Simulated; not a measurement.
# BPd2: structure and electronic properties, part 4 of 4

Aim: for BPd2, relax cell and atoms, compute bands, density of states and charges and compare with the cell as listed.

DFT PBE, scalar-relativistic, plane waves, PAW. Earlier steps stand in the parts before.

## 10. The listed cell with its atoms relaxed

File input.yaml:

```yaml
crystal:
  lattice:
    - [4.6918, 0.0, 0.0]
    - [0.0, 5.1271, 0.0]
    - [0.0, 0.0, 3.1096]
  atoms:
    - { symbol: B, position: [0.0, 0.0, 0.0] }
    - { symbol: B, position: [0.5, 0.5, 0.5] }
    - { symbol: Pd, position: [0.25, 0.34489, 0.0] }
    - { symbol: Pd, position: [0.75, 0.65511, 0.0] }
    - { symbol: Pd, position: [0.75, 0.15511, 0.5] }
    - { symbol: Pd, position: [0.25, 0.84489, 0.5] }
basis:
  ecutwfc: 420
kpoints:
  mp_grid: { grid: [8, 8, 12] }
hamiltonian:
  xc: pbe
scf:
  occupations: { method: gaussian, width: 0.1 }
output:
  forces: true
  stress: true
  eigenvalues: true
relax:
  adjacent_minimum: "off"
  f_tol: 0.01
  max_steps: 40
```

The run is started by

```
$ dft run input.yaml --threads 1 --pin off --max-ram 2560MiB --backend cpu --events-out ev --progress --plain --runs-dir out
```

What it wrote, shortened:

```text
Warning: output.stress: scf.convergence.dr2_threshold = 1e-7 eV (the SCF's general default) is looser than the 6e-10 eV advised for a printed stress (1e-10 eV for each atom of the cell: 6). What an SCF threshold leaves in a stress goes as its square root, and in the free energy as the [...]
Warning: RAYON_NUM_THREADS=1 ignored (pool sized by the plan → 1); use --threads N
[...]
Pseudopotentials: kind: paw
Pseudopotential: B, paw, valence charge 3, recommended cutoff 420 eV (normal), B.paw
Pseudopotential: Pd, paw, valence charge 18, recommended cutoff 420 eV (normal), Pd.paw
[...]
--- Relaxed structure (3 steps of the walk, 3 accepted, 0 SCFs on fresh bases) ---
  F+E_penalty+E_count = -28204.83273966 eV   max|allowed force component| = 1.147e-3 eV/Å
  atoms:
    - { symbol: B, position: [4.6216896393090277e-20, 0.0, 1.935467930347991e-36] }
    - { symbol: B, position: [0.5, 0.5, 0.5000000000000001] }
    - { symbol: Pd, position: [0.25152112275420074, 0.34391581541061195, 2.5161083094523887e-35] }
    - { symbol: Pd, position: [0.7484788772457993, 0.6560841845893881, -1.0645073616913952e-34] }
    - { symbol: Pd, position: [0.7515211227542007, 0.15608418458938805, 0.5000000000000001] }
    - { symbol: Pd, position: [0.24847887724579928, 0.843915815410612, 0.5000000000000001] }
```

It took 59 s on 1 thread of Intel Xeon Platinum 8488C (Sapphire Rapids), shared host; peak memory 0.73 GiB.

Relaxation path:

| step | E - E(step 1) (eV/cell) | largest force component (eV/Å) |
| --- | --- | --- |
| 1 | 0.0000 | 0.0491 |
| 2 | -0.0007 | 0.0162 |
| 3 | -0.0008 | 0.0011 |

Step 1 is the start.

## 11. A run with other settings

File input.yaml:

```yaml
crystal:
  lattice:
    - [4.6918, 0.0, 0.0]
    - [0.0, 5.1271, 0.0]
    - [0.0, 0.0, 3.1096]
  atoms:
    - { symbol: B, position: [0.0, 0.0, 0.0] }
    - { symbol: B, position: [0.5, 0.5, 0.5] }
    - { symbol: Pd, position: [0.2515211228, 0.3439158154, 0.0] }
    - { symbol: Pd, position: [0.7484788772, 0.6560841846, 0.0] }
    - { symbol: Pd, position: [0.7515211228, 0.1560841846, 0.5] }
    - { symbol: Pd, position: [0.2484788772, 0.8439158154, 0.5] }
basis:
  ecutwfc: 420
kpoints:
  mp_grid: { grid: [8, 8, 12] }
hamiltonian:
  xc: pbe
scf:
  occupations: { method: gaussian, width: 0.1 }
  max_iter: 3
output:
  forces: true
  eigenvalues: true
  stress: true
```

The run is started by

```
$ dft run input.yaml --threads 1 --pin off --max-ram 2560MiB --backend cpu --events-out ev --progress --plain --runs-dir out
```

What it wrote:

```text
Warning: RAYON_NUM_THREADS=1 ignored (pool sized by the plan → 1); use --threads N
[... 9 set-up lines as earlier in the session ...]
Crystal: 6 atoms, lattice volume = 74.802 Å³
Basis set: ecut = 420 eV, 1477 PW (Γ), exchange–correlation on 64×72×48 points (8 copies of the dense FFT grid, shifted against one another)
Bands: 47, of which v1, the nominal top of the filled ones, is band 39 counted from 1 (38 counted from 0)
[... 2 set-up lines as earlier in the session ...]
k-points: 175 of 768
[... 8 set-up lines as earlier in the session ...]
SCF iter   1: F=—  HF=-28204.832805 eV  |F-HF|=—  |Δ(HF+E_count)|=         —  Δρ=5.14e-3  dr2=8.59e-3  ethr=1.77e-3  ⟨swp⟩=4.9  Hψ=70729  notcnv=0
preconditioner: auto → Kerker (q_TF=auto, 2.747 Å⁻¹)  [metal: Δε(μ)=0.003 eV  Ē_g=8.508 eV  σ=0.100 eV  W_gap=0.02  n_scr=30 (ndim 8)  ℏωp=29.1 eV  f_vac=0.000  D(μ)=1.61/eV (n_scr^D=8)]
SCF iter   2: F=—  HF=-28204.832587 eV  |F-HF|=—  |Δ(HF+E_count)|=   2.17e-4  Δρ=2.67e-3  dr2=2.28e-3  ethr=1.10e-5  ⟨swp⟩=3.4  Hψ=40214  notcnv=0
SCF iter   3: F=—  HF=-28204.832752 eV  |F-HF|=—  |Δ(HF+E_count)|=   1.65e-4  Δρ=3.96e-4  dr2=1.05e-4  ethr=2.92e-6  ⟨swp⟩=3.4  Hψ=41543  notcnv=0
Error: did not converge after 3 iterations: dr2 = 1.05e-4 (threshold 1.00e-7), under the density mixer `msr1`, which `scf.mixing.algorithm: auto` chose by the deck's other keys (type `scf.mixing.algorithm: msr1` to keep it); raise `scf.max_iter`, which need not help a stalled SCF, or adjust the mixing (`scf.mixing`) or, under a smearing, its width (`scf.occupations.width`, in either direction: another width is another result); this SCF holds its density and magnetisation to the symmetry operations that it keeps, and cannot end on a state that breaks one of them: if the state sought breaks one, re-run with `crystal.symmetry.detect: false`, without `crystal.symmetry.time_reversal: true`, on a non-collinear deck whose state breaks time reversal, with `crystal.symmetry.time_reversal: false` beside it (there exact exchange or a DFT+U term alone can polarise the run; a magnetic state wants starting moments), where the deck allows it (that run may end on another state, and need not converge either); this run sums exchange and correlation on more points than the dense box has (`basis.xc_grid`), where a deck that converges on the dense box may not converge: try another level (where the key is left out runs that use forces, runs that use the stress, dielectric runs by a finite field, finite-displacement phonons, runs of phonons.displacement_patterns under a GGA or a meta-GGA, phonons by method: dfpt, dielectric runs by the response, runs on support functions, runs on PAW files under a meta-GGA or a hybrid on one, runs at kind: all_electron or under a hybrid on a GGA, runs under a text's formulas of a gradient, and runs on PAW files that evaluate rPW86 or Becke's exchange or LYP's correlation can take a finer level, which can go by the root key accuracy; a number is taken as typed), or, where it is served, `1`, the dense box, on which forces and the stress change with where the atoms sit on the grid; a lower level also moves a field's Born charges, by the response (dielectric, § Limitations, in the input reference) or by a finite field; under a meta-GGA, try another mixer (`scf.mixing.algorithm: anderson` or `broyden`); mind that the stability of the state on which such a run converges can go unchecked at the default of `scf.lower_state_search`; see `basis.xc_grid`, Limitations — the other mixer that `auto` picks from is left to try (`scf.mixing.algorithm: broyden`); it can need more iterations, either can converge an SCF that the other leaves open, and the two can end on different states; the input reference at `scf.mixing.algorithm` says more, and from which start to try it
```

Wall time 17 s (1 thread of Intel Xeon Platinum 8488C (Sapphire Rapids), shared host); peak memory 0.69 GiB.

Convergence of the two runs. The quantity is the density residual dr2, in eV.

| cycle | this run | step 10 |
| --- | --- | --- |
| 1 | 0.00859 | 0.00899 |
| 2 | 0.00228 | 0.00227 |
| 3 | 1.1e-4 | 1.2e-4 |
| 4 | - | 1.1e-5 |
| 5 | - | 1.0e-6 |
| 6 | - | 4.3e-8 |

## 12. Diagnosis

After 3 cycles the loop was ended unconverged. The density residual dr2 fell from 0.00859 to 1.1e-4 eV (threshold 1.0e-7) and was still falling. Nothing that it prints is a result.

The suspect setting: scf.max_iter is 3. The limit on iterations ended the loop before it was done.

Fix: delete scf.max_iter (the default then holds).

## 13. Summary of results

This closing draws on all 4 parts. Changes of volume or cell count from the first structure of part 1.

```
                                                                                    quantity                                                                      value
                                                                                relaxed cell  a = 4.767 Å, b = 5.148 Å, c = 3.156 Å, α = 90.00°, β = 90.00°, γ = 90.00°
                                                                        space group (0.01 Å)                                                              Pnnm (No. 58)
                                                                                      volume                                                              12.91 Å³/atom
                     formation energy (elements from runs with the same settings, not shown)                                                              -0.27 eV/atom
                                                                                         gap                                                               none (metal)
                                                                   states at the Fermi level                                                       1.74 per eV per cell
                                                                               Bader charges                                                        B +0.17, Pd -0.09 e
                                                                                 listed cell             9.0 meV/atom above the relaxed cell, 6.4 GPa, gap none (metal)
                                                                  listed cell, atoms relaxed             8.9 meV/atom above the relaxed cell, 6.6 GPa, gap none (metal)
                                 step 4, run with ecutwfc 450 eV, xc revpbe (against step 3)                           converged; the pressure goes from 0.0 to 3.0 GPa
                                     step 6, run with occupations.width 2.0 (against step 5)                                converged, 7 SCF cycles; not a sound result
step 9, run with ecutrho_ratio 6, dispersion d3bjatm, dr2_threshold 1.0e-11 (against step 8)                     -444.2 meV/atom; the pressure goes from 6.4 to 1.2 GPa
                                              step 11, run with max_iter 3 (against step 10)                                                not converged, 3 SCF cycles
```

**Reading.** The cell grew by 3.5 % in volume on relaxing. PBE usually gives cells somewhat too large. Bands cross the Fermi level: a metal at this level of theory. Of the projected weight within 0.25 eV of the Fermi level, the largest part is Pd 4d (51 %) and B 2p (37 %). The projections leave out shells that the potentials don't hold, such as empty d states. Charge transfer between the atoms is small (Bader charges up to 0.2 e). The listed cell costs 8.9 meV/atom and carries a pressure of 6.6 GPa at this level.
